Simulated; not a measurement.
# Al2O3 (Corundum): a point defect seen from the nuclei (Br on an O site), part 3 of 4

How do the nuclei near a point defect see it? The defect is Br on an O site in Al2O3 (Corundum) (cell charge +1), first unrelaxed. The cell is a supercell built from a refined structure from the COD. Planned: a single point, then a relaxation, then a check of method with width, then r2SCAN.

DFT, PBE, plane-wave PAW, default files, scalar-relativistic, as far as a step names no other.

### 4 Trying other settings (scf.occupations.method = cold, scf.occupations.width = 0.005)

input.yaml

```yaml
crystal:
  lattice:
    - [-4.7605, -2.7484759565, 4.3318666667]
    - [4.7605, -2.7484759565, 4.3318666667]
    - [0.0, 5.4969519129, 4.3318666667]
  atoms:
    - { symbol: Al, position: [0.35216, 0.35216, 0.35216] }
    - { symbol: Al, position: [0.85216, 0.85216, 0.35216] }
    - { symbol: Al, position: [0.85216, 0.35216, 0.85216] }
    - { symbol: Al, position: [0.35216, 0.85216, 0.85216] }
    - { symbol: Al, position: [0.14784, 0.14784, 0.14784] }
    - { symbol: Al, position: [0.64784, 0.64784, 0.14784] }
    - { symbol: Al, position: [0.64784, 0.14784, 0.64784] }
    - { symbol: Al, position: [0.14784, 0.64784, 0.64784] }
    - { symbol: Al, position: [0.64784, 0.64784, 0.64784] }
    - { symbol: Al, position: [0.14784, 0.14784, 0.64784] }
    - { symbol: Al, position: [0.14784, 0.64784, 0.14784] }
    - { symbol: Al, position: [0.64784, 0.14784, 0.14784] }
    - { symbol: Al, position: [0.85216, 0.85216, 0.85216] }
    - { symbol: Al, position: [0.35216, 0.35216, 0.85216] }
    - { symbol: Al, position: [0.35216, 0.85216, 0.35216] }
    - { symbol: Al, position: [0.85216, 0.35216, 0.35216] }
    - { symbol: Br, position: [0.59666, 0.40334, 0.75] }
    - { symbol: O, position: [0.09666, 0.90334, 0.75] }
    - { symbol: O, position: [0.09666, 0.40334, 0.25] }
    - { symbol: O, position: [0.59666, 0.90334, 0.25] }
    - { symbol: O, position: [0.75, 0.59666, 0.40334] }
    - { symbol: O, position: [0.25, 0.09666, 0.40334] }
    - { symbol: O, position: [0.25, 0.59666, 0.90334] }
    - { symbol: O, position: [0.75, 0.09666, 0.90334] }
    - { symbol: O, position: [0.40334, 0.75, 0.59666] }
    - { symbol: O, position: [0.90334, 0.25, 0.59666] }
    - { symbol: O, position: [0.90334, 0.75, 0.09666] }
    - { symbol: O, position: [0.40334, 0.25, 0.09666] }
    - { symbol: O, position: [0.40334, 0.59666, 0.25] }
    - { symbol: O, position: [0.90334, 0.09666, 0.25] }
    - { symbol: O, position: [0.90334, 0.59666, 0.75] }
    - { symbol: O, position: [0.40334, 0.09666, 0.75] }
    - { symbol: O, position: [0.25, 0.40334, 0.59666] }
    - { symbol: O, position: [0.75, 0.90334, 0.59666] }
    - { symbol: O, position: [0.75, 0.40334, 0.09666] }
    - { symbol: O, position: [0.25, 0.90334, 0.09666] }
    - { symbol: O, position: [0.59666, 0.25, 0.40334] }
    - { symbol: O, position: [0.09666, 0.75, 0.40334] }
    - { symbol: O, position: [0.09666, 0.25, 0.90334] }
    - { symbol: O, position: [0.59666, 0.75, 0.90334] }
total_charge: 1
kpoints:
  mp_grid: { grid: [3, 3, 3] }
scf:
  occupations: { method: cold, width: 0.005 }
hamiltonian:
  xc: pbe
  pseudopotentials: { kind: paw }
output:
  forces: true
  stress: true
  populations: true
  efg:
    quadrupole_moments_barn: { Al: 0.1466, Br: 0.2579, O: -0.02558 }
    contact_densities: true
```

On the command line:

```bash
> dft run input.yaml --threads 1 --pin off --max-ram 3072MiB --backend cpu --events-out ev --progress --plain --runs-dir out
```

Standard output:

```text
Warning: RAYON_NUM_THREADS=1 ignored (pool sized by the plan → 1); use --threads N
Engine: dft, aarch64-unknown-linux-gnu
Pseudopotentials: kind: paw
Pseudopotential: Al, paw, valence charge 3, recommended cutoff 420 eV (normal), Al.paw
Pseudopotential: Br, paw, valence charge 7, recommended cutoff 420 eV (normal), Br.paw
Pseudopotential: O, paw, valence charge 6, recommended cutoff 420 eV (normal), O.paw
Functional definition: PBE
  parameter kappa = 0.804
  parameter beta = 0.06672455060314922
  exchange = pbe_x(kappa = kappa, mu = beta*pi^2/3)
  correlation = pbe_c(beta = beta)
Crystal: 40 atoms, lattice volume = 340.072 Å³
Basis set: ecut = 420 eV, 6681 PW (Γ), exchange–correlation on 96×96×96 points (8 copies of the dense FFT grid, shifted against one another)
Bands: 136, of which v1, the nominal top of the filled ones, is band 96 counted from 1 (95 counted from 0)
Symmetry: 2 space group operations
Space group: C2 (ITA 5), of the structure as read, at distance tolerance 7.0e-5 Å
k-points: 10 of 27 (time reversal used)
Non-local potential: Al, projectors of the file, l = 0: 2, l = 1: 2, l = 2: 1
Non-local potential: Br, projectors of the file, l = 0: 2, l = 1: 2, l = 2: 2
Non-local potential: O, projectors of the file, l = 0: 2, l = 1: 2, l = 2: 1
PAW form: soft (Blöchl's): semilocal exchange-correlation on the pseudo side does not see the compensation charge
PAW one-centre angular grid: Al, 110 points (default); XC on 64 Gauss nodes
PAW one-centre angular grid: Br, 110 points (default); XC on 64 Gauss nodes
PAW one-centre angular grid: O, 110 points (default); XC on 64 Gauss nodes
Initial density: superposition of atomic densities (neutral atoms scaled as one to the charged cell's electrons: chi_scale 0, normalization atom), corrected by the library's trained network
Initial wavefunctions: pseudopotential atomic-orbital guess
Functional: x = pbe(κ = 0.804, μ = 0.2195149727645171), c = pbe(β = 0.06672455060314922)
SCF iter   1: F=—  HF=-24490.907851 eV  |F-HF|=—  |Δ(HF+E_count)|=         —  Δρ=1.18e-2  dr2=5.18e-1  ethr=1.77e-3  ⟨swp⟩=7.4  Hψ=6820  notcnv=0  defer=203
preconditioner: auto → Resta (q_TF=auto, 2.480 Å⁻¹)  ε∞=3.6  [insulator: Δε(μ)=6.482 eV  Ē_g=17.462 eV  σ=0.005 eV  W_gap=1.00  n_scr=86 (ndim 8)  ℏωp=27.9 eV  f_vac=0.000  D(μ)=0.00/eV (n_scr^D=0)  ε∞_Penn≈3.6]
SCF iter   2: F=—  HF=-24490.768725 eV  |F-HF|=—  |Δ(HF+E_count)|=   1.39e-1  S|Δr|=    0.00e0  Δρ=3.52e-3  dr2=4.47e-2  ethr=2.70e-4  ⟨swp⟩=3.0  Hψ=2343  notcnv=0  defer=334
SCF iter   3: F=—  HF=-24490.761233 eV  |F-HF|=—  |Δ(HF+E_count)|=   7.49e-3  S|Δr|=    0.00e0  Δρ=1.89e-3  dr2=1.36e-2  ethr=2.33e-5  ⟨swp⟩=3.0  Hψ=1938  notcnv=0  defer=334
SCF iter   4: F=—  HF=-24490.758163 eV  |F-HF|=—  |Δ(HF+E_count)|=   3.07e-3  S|Δr|=    0.00e0  Δρ=3.14e-4  dr2=3.05e-4  ethr=7.08e-6  ⟨swp⟩=3.0  Hψ=2118  notcnv=0  defer=334
SCF iter   5: F=—  HF=-24490.758171 eV  |F-HF|=—  |Δ(HF+E_count)|=   8.18e-6  S|Δr|=    0.00e0  Δρ=2.08e-4  dr2=9.91e-5  ethr=1.59e-7  ⟨swp⟩=2.0  Hψ=2592  notcnv=0  defer=338
SCF iter   6: F=—  HF=-24490.758192 eV  |F-HF|=—  |Δ(HF+E_count)|=   2.15e-5  S|Δr|=    0.00e0  Δρ=4.00e-5  dr2=3.88e-6  ethr=5.16e-8  ⟨swp⟩=2.1  Hψ=1959  notcnv=0  defer=338
SCF iter   7: F=—  HF=-24490.758194 eV  |F-HF|=—  |Δ(HF+E_count)|=   1.22e-6  S|Δr|=    0.00e0  Δρ=1.12e-5  dr2=3.20e-7  ethr=2.02e-9  ⟨swp⟩=2.0  Hψ=1982  notcnv=0  defer=338
SCF iter   8: F=—  HF=-24490.758194 eV  |F-HF|=—  |Δ(HF+E_count)|=   7.59e-8  S|Δr|=    0.00e0  Δρ=6.56e-6  dr2=1.04e-7  ethr=5.21e-11  ⟨swp⟩=19.0  Hψ=9641  notcnv=0
SCF iter   9: F=-24490.758194 eV  HF=-24490.758194 eV  |F-HF|=1.10e-9  |Δ(HF+E_count)|=   1.91e-8  S|Δr|=    0.00e0  Δρ=1.22e-6  dr2=3.79e-9  ethr=5.21e-11  ⟨swp⟩=4.0  Hψ=3919  notcnv=0
SCF 1 converged in 9 iterations: F = -24490.758194 eV  dr2 = 3.79e-9
SCF converged after 9 iterations
Stability not checked: this state was not tested for a lower state beside it, because cold or Methfessel-Paxton smearing, or corrected tetrahedra, fill the levels in a way that the test cannot read (fill_not_monotonic; see scf.lower_state_search)
Free energy (F): -24490.758194 eV
Harris-Foulkes:  -24490.758194 eV  (|F-HF|=1.10e-9)
Internal energy: -24490.758194 eV  (E = F + TS)
E sigma→0 (E₀):  -24490.758194 eV
Fermi energy:    11.597348 eV
Step filling:    the computed levels leave a gap of 6.3570 eV = 1271.4 smearing widths at the electron count; against every level under it full and every level over it empty, smearing changes F+E_penalty+E_count by +0.00e0 meV and its σ→0 estimate by +0.00e0 meV
--- Per-component energies (eV) ---
[... 15 lines left out ...]
--- Forces (eV/Å), atoms counted from 1 ---
  atom   1  Al     0.29318655    -0.20205858    -0.54825443
  atom   2  Al    -0.01037414    -0.23512341     0.10821991
  atom   3  Al    -8.20221865    -0.01421713     7.41458225
  atom   4  Al     0.41355591     0.33249153    -0.05224852
  atom   5  Al    -0.01037414     0.23512341    -0.10821991
  atom   6  Al     0.29318655     0.20205858     0.54825443
  atom   7  Al    -8.20221865     0.01421713    -7.41458225
  atom   8  Al     0.41355591    -0.33249153     0.05224852
  atom   9  Al     8.05584483   -12.17921709     7.47883074
  atom  10  Al    -0.28463746     0.11020379    -0.22307532
  atom  11  Al     0.14972640     0.17221440     0.19353544
  atom  12  Al    -0.48065068     0.69326691     0.12273588
  atom  13  Al    -0.28463746    -0.11020379     0.22307532
  atom  14  Al     8.05584483    12.17921709    -7.47883074
  atom  15  Al     0.14972640    -0.17221440    -0.19353544
  atom  16  Al    -0.48065068    -0.69326691    -0.12273588
  atom  17  Br     0.70143521     0.00000000     0.00000000
  atom  18  O     -0.03928419     0.00000000     0.00000000
  atom  19  O     -0.04407243     0.06323130    -0.00738683
  atom  20  O     -0.04407243    -0.06323130     0.00738683
  atom  21  O     -0.13495027     0.45210152    -0.06630643
  atom  22  O      0.08926801    -0.01432356     0.22359216
  atom  23  O     -0.34783847    -0.24876243    -0.13991853
  atom  24  O      0.29100586    -0.16673178    -0.04944857
  atom  25  O     -0.34783847     0.24876243     0.13991853
  atom  26  O      0.29100586     0.16673178     0.04944857
  atom  27  O      0.08926801     0.01432356    -0.22359216
  atom  28  O     -0.13495027    -0.45210152     0.06630643
  atom  29  O     -0.19021263     0.00000000     0.00000000
  atom  30  O      0.29467884     0.00000000     0.00000000
  atom  31  O     -0.00072369     0.21778280    -0.30648210
  atom  32  O     -0.00072369    -0.21778280     0.30648210
  atom  33  O     -0.24792368     0.08543210     0.34350844
  atom  34  O      0.07501516     0.23962739     0.09927633
  atom  35  O      0.08805282    -0.15336345    -0.28334360
  atom  36  O     -0.08556283    -0.12042397    -0.02331820
  atom  37  O      0.08805282     0.15336345     0.28334360
  atom  38  O     -0.08556283     0.12042397     0.02331820
  atom  39  O      0.07501516    -0.23962739    -0.09927633
  atom  40  O     -0.24792368    -0.08543210    -0.34350844
  max |Σ_I F_I| component: 2.37e-5 eV/Å
--- Stress (GPa, compression-positive) ---
       28.081311       0.000000       0.000000
        0.000000      26.037781      -8.801149
        0.000000      -8.801175      24.601109
  P = ⅓ Tr σ = 26.2401 GPa (262.401 kbar)
--- PAW observables at the nuclei: V_zz in 10²¹ V/m², potentials from the cell's mean, atoms counted from 1 ---
  atom   1  Al V_zz =    +0.593030   η = 0.5749   by run symmetry: allowed   C_q = +2.1022 MHz
            electrostatic potential = -1232.438675 V   contact ρ = 10078.386452 e/Å³
  atom   2  Al V_zz =    +0.604455   η = 0.2816   by run symmetry: allowed   C_q = +2.1427 MHz
            electrostatic potential = -1232.606135 V   contact ρ = 10078.345570 e/Å³
  atom   3  Al V_zz =    -1.153992   η = 0.5447   by run symmetry: allowed   C_q = -4.0906 MHz
            electrostatic potential = -1232.244831 V   contact ρ = 10079.550307 e/Å³
  atom   4  Al V_zz =    +0.591263   η = 0.5508   by run symmetry: allowed   C_q = +2.0959 MHz
            electrostatic potential = -1232.399874 V   contact ρ = 10078.358364 e/Å³
  atom   5  Al V_zz =    +0.604455   η = 0.2816   by run symmetry: allowed   C_q = +2.1427 MHz
            electrostatic potential = -1232.606135 V   contact ρ = 10078.345570 e/Å³
  atom   6  Al V_zz =    +0.593030   η = 0.5749   by run symmetry: allowed   C_q = +2.1022 MHz
            electrostatic potential = -1232.438675 V   contact ρ = 10078.386452 e/Å³
  atom   7  Al V_zz =    -1.153992   η = 0.5447   by run symmetry: allowed   C_q = -4.0906 MHz
            electrostatic potential = -1232.244831 V   contact ρ = 10079.550307 e/Å³
  atom   8  Al V_zz =    +0.591263   η = 0.5508   by run symmetry: allowed   C_q = +2.0959 MHz
            electrostatic potential = -1232.399874 V   contact ρ = 10078.358364 e/Å³
  atom   9  Al V_zz =    -2.514721   η = 0.2898   by run symmetry: allowed   C_q = -8.9141 MHz
            electrostatic potential = -1232.386161 V   contact ρ = 10080.300458 e/Å³
  atom  10  Al V_zz =    +0.690371   η = 0.6584   by run symmetry: allowed   C_q = +2.4472 MHz
            electrostatic potential = -1232.368903 V   contact ρ = 10078.349531 e/Å³
  atom  11  Al V_zz =    +0.563298   η = 0.3007   by run symmetry: allowed   C_q = +1.9968 MHz
            electrostatic potential = -1232.617307 V   contact ρ = 10078.337929 e/Å³
  atom  12  Al V_zz =    +0.650086   η = 0.4904   by run symmetry: allowed   C_q = +2.3044 MHz
            electrostatic potential = -1232.365626 V   contact ρ = 10078.403862 e/Å³
  atom  13  Al V_zz =    +0.690371   η = 0.6584   by run symmetry: allowed   C_q = +2.4472 MHz
            electrostatic potential = -1232.368903 V   contact ρ = 10078.349531 e/Å³
  atom  14  Al V_zz =    -2.514721   η = 0.2898   by run symmetry: allowed   C_q = -8.9141 MHz
            electrostatic potential = -1232.386161 V   contact ρ = 10080.300458 e/Å³
  atom  15  Al V_zz =    +0.563298   η = 0.3007   by run symmetry: allowed   C_q = +1.9968 MHz
            electrostatic potential = -1232.617307 V   contact ρ = 10078.337929 e/Å³
  atom  16  Al V_zz =    +0.650086   η = 0.4904   by run symmetry: allowed   C_q = +2.3044 MHz
            electrostatic potential = -1232.365626 V   contact ρ = 10078.403862 e/Å³
  atom  17  Br V_zz =    -3.866721   η = 0.1325   by run symmetry: allowed   C_q = -24.1128 MHz
            electrostatic potential = -4910.420114 V   contact ρ = 293233.107712 e/Å³
  atom  18  O  V_zz =    -4.177839   η = 0.4898   by run symmetry: allowed   C_q = +2.5841 MHz
            electrostatic potential = -626.415962 V   contact ρ = 2154.298099 e/Å³
  atom  19  O  V_zz =    -3.750451   η = 0.5106   by run symmetry: allowed   C_q = +2.3197 MHz
            electrostatic potential = -626.478811 V   contact ρ = 2154.318225 e/Å³
  atom  20  O  V_zz =    -3.750451   η = 0.5106   by run symmetry: allowed   C_q = +2.3197 MHz
            electrostatic potential = -626.478811 V   contact ρ = 2154.318225 e/Å³
  atom  21  O  V_zz =    -4.256983   η = 0.2980   by run symmetry: allowed   C_q = +2.6330 MHz
            electrostatic potential = -626.167924 V   contact ρ = 2154.416084 e/Å³
  atom  22  O  V_zz =    -3.885367   η = 0.5091   by run symmetry: allowed   C_q = +2.4032 MHz
            electrostatic potential = -626.466309 V   contact ρ = 2154.313781 e/Å³
  atom  23  O  V_zz =    -3.429092   η = 0.7070   by run symmetry: allowed   C_q = +2.1210 MHz
            electrostatic potential = -626.190443 V   contact ρ = 2154.414180 e/Å³
  atom  24  O  V_zz =    -3.913492   η = 0.3233   by run symmetry: allowed   C_q = +2.4206 MHz
            electrostatic potential = -625.908850 V   contact ρ = 2154.528611 e/Å³
  atom  25  O  V_zz =    -3.429092   η = 0.7070   by run symmetry: allowed   C_q = +2.1210 MHz
            electrostatic potential = -626.190443 V   contact ρ = 2154.414180 e/Å³
  atom  26  O  V_zz =    -3.913492   η = 0.3233   by run symmetry: allowed   C_q = +2.4206 MHz
            electrostatic potential = -625.908850 V   contact ρ = 2154.528611 e/Å³
  atom  27  O  V_zz =    -3.885367   η = 0.5091   by run symmetry: allowed   C_q = +2.4032 MHz
            electrostatic potential = -626.466309 V   contact ρ = 2154.313781 e/Å³
  atom  28  O  V_zz =    -4.256983   η = 0.2980   by run symmetry: allowed   C_q = +2.6330 MHz
            electrostatic potential = -626.167924 V   contact ρ = 2154.416084 e/Å³
  atom  29  O  V_zz =    -3.646604   η = 0.5233   by run symmetry: allowed   C_q = +2.2555 MHz
            electrostatic potential = -626.436168 V   contact ρ = 2154.345104 e/Å³
  atom  30  O  V_zz =    -3.687739   η = 0.4652   by run symmetry: allowed   C_q = +2.2809 MHz
            electrostatic potential = -626.481504 V   contact ρ = 2154.319733 e/Å³
  atom  31  O  V_zz =    -4.094649   η = 0.6774   by run symmetry: allowed   C_q = +2.5326 MHz
            electrostatic potential = -626.015353 V   contact ρ = 2154.474799 e/Å³
  atom  32  O  V_zz =    -4.094649   η = 0.6774   by run symmetry: allowed   C_q = +2.5326 MHz
            electrostatic potential = -626.015353 V   contact ρ = 2154.474799 e/Å³
  atom  33  O  V_zz =    -2.691035   η = 0.7247   by run symmetry: allowed   C_q = +1.6645 MHz
            electrostatic potential = -625.992639 V   contact ρ = 2154.519120 e/Å³
  atom  34  O  V_zz =    -4.034444   η = 0.5019   by run symmetry: allowed   C_q = +2.4954 MHz
            electrostatic potential = -626.341291 V   contact ρ = 2154.300956 e/Å³
  atom  35  O  V_zz =    -3.980351   η = 0.5170   by run symmetry: allowed   C_q = +2.4619 MHz
            electrostatic potential = -626.063417 V   contact ρ = 2154.427956 e/Å³
  atom  36  O  V_zz =    -3.931169   η = 0.5146   by run symmetry: allowed   C_q = +2.4315 MHz
            electrostatic potential = -626.548208 V   contact ρ = 2154.306918 e/Å³
  atom  37  O  V_zz =    -3.980351   η = 0.5170   by run symmetry: allowed   C_q = +2.4619 MHz
            electrostatic potential = -626.063417 V   contact ρ = 2154.427956 e/Å³
  atom  38  O  V_zz =    -3.931169   η = 0.5146   by run symmetry: allowed   C_q = +2.4315 MHz
            electrostatic potential = -626.548208 V   contact ρ = 2154.306918 e/Å³
  atom  39  O  V_zz =    -4.034444   η = 0.5019   by run symmetry: allowed   C_q = +2.4954 MHz
            electrostatic potential = -626.341291 V   contact ρ = 2154.300956 e/Å³
  atom  40  O  V_zz =    -2.691035   η = 0.7247   by run symmetry: allowed   C_q = +1.6645 MHz
            electrostatic potential = -625.992639 V   contact ρ = 2154.519120 e/Å³
--- Band table (eV; the first three rows and the last of 10) ---
[... 4 lines left out ...]
--- Löwdin populations: 40 sites ---
  site symbol       q [e]
[... 40 lines left out ...]
  spilling = 0.008406 (of n_electrons = 192.000000)
```

It took 96 s on 1 thread of Arm Neoverse V2, shared host; peak memory 0.77 GiB.

State: gap on the mesh 6.36 eV, largest force 16.406 eV/Å, pressure 26.2 GPa.

What changed since step 2 (V_zz in 10²¹ V/m²; 11 of 22 rows, with the four largest changes of size):

```
site   atoms  V_zz, PBE  V_zz, new settings  η, PBE  η, new settings
  Br      17      -3.87               -3.87    0.13             0.13
 Al9   9, 14      -2.51               -2.51    0.29             0.29
 Al3    3, 7      -1.15               -1.15    0.54             0.54
 O24  24, 26      -3.91               -3.91    0.32             0.32
 O31  31, 32      -4.09               -4.09    0.68             0.68
 O35  35, 37      -3.98               -3.98    0.52             0.52
 O33  33, 40      -2.69               -2.69    0.72             0.72
 O21  21, 28      -4.26               -4.26    0.30             0.30
 O23  23, 25      -3.43               -3.43    0.71             0.71
 O29      29      -3.65               -3.65    0.52             0.52
 O18      18      -4.18               -4.18    0.49             0.49
```

The sizes of the gradients above 0.15 moved by less than 0.1 % at any site. The free energy stayed within 0.1 meV/atom.

(Part 3 of 4 ends here.)
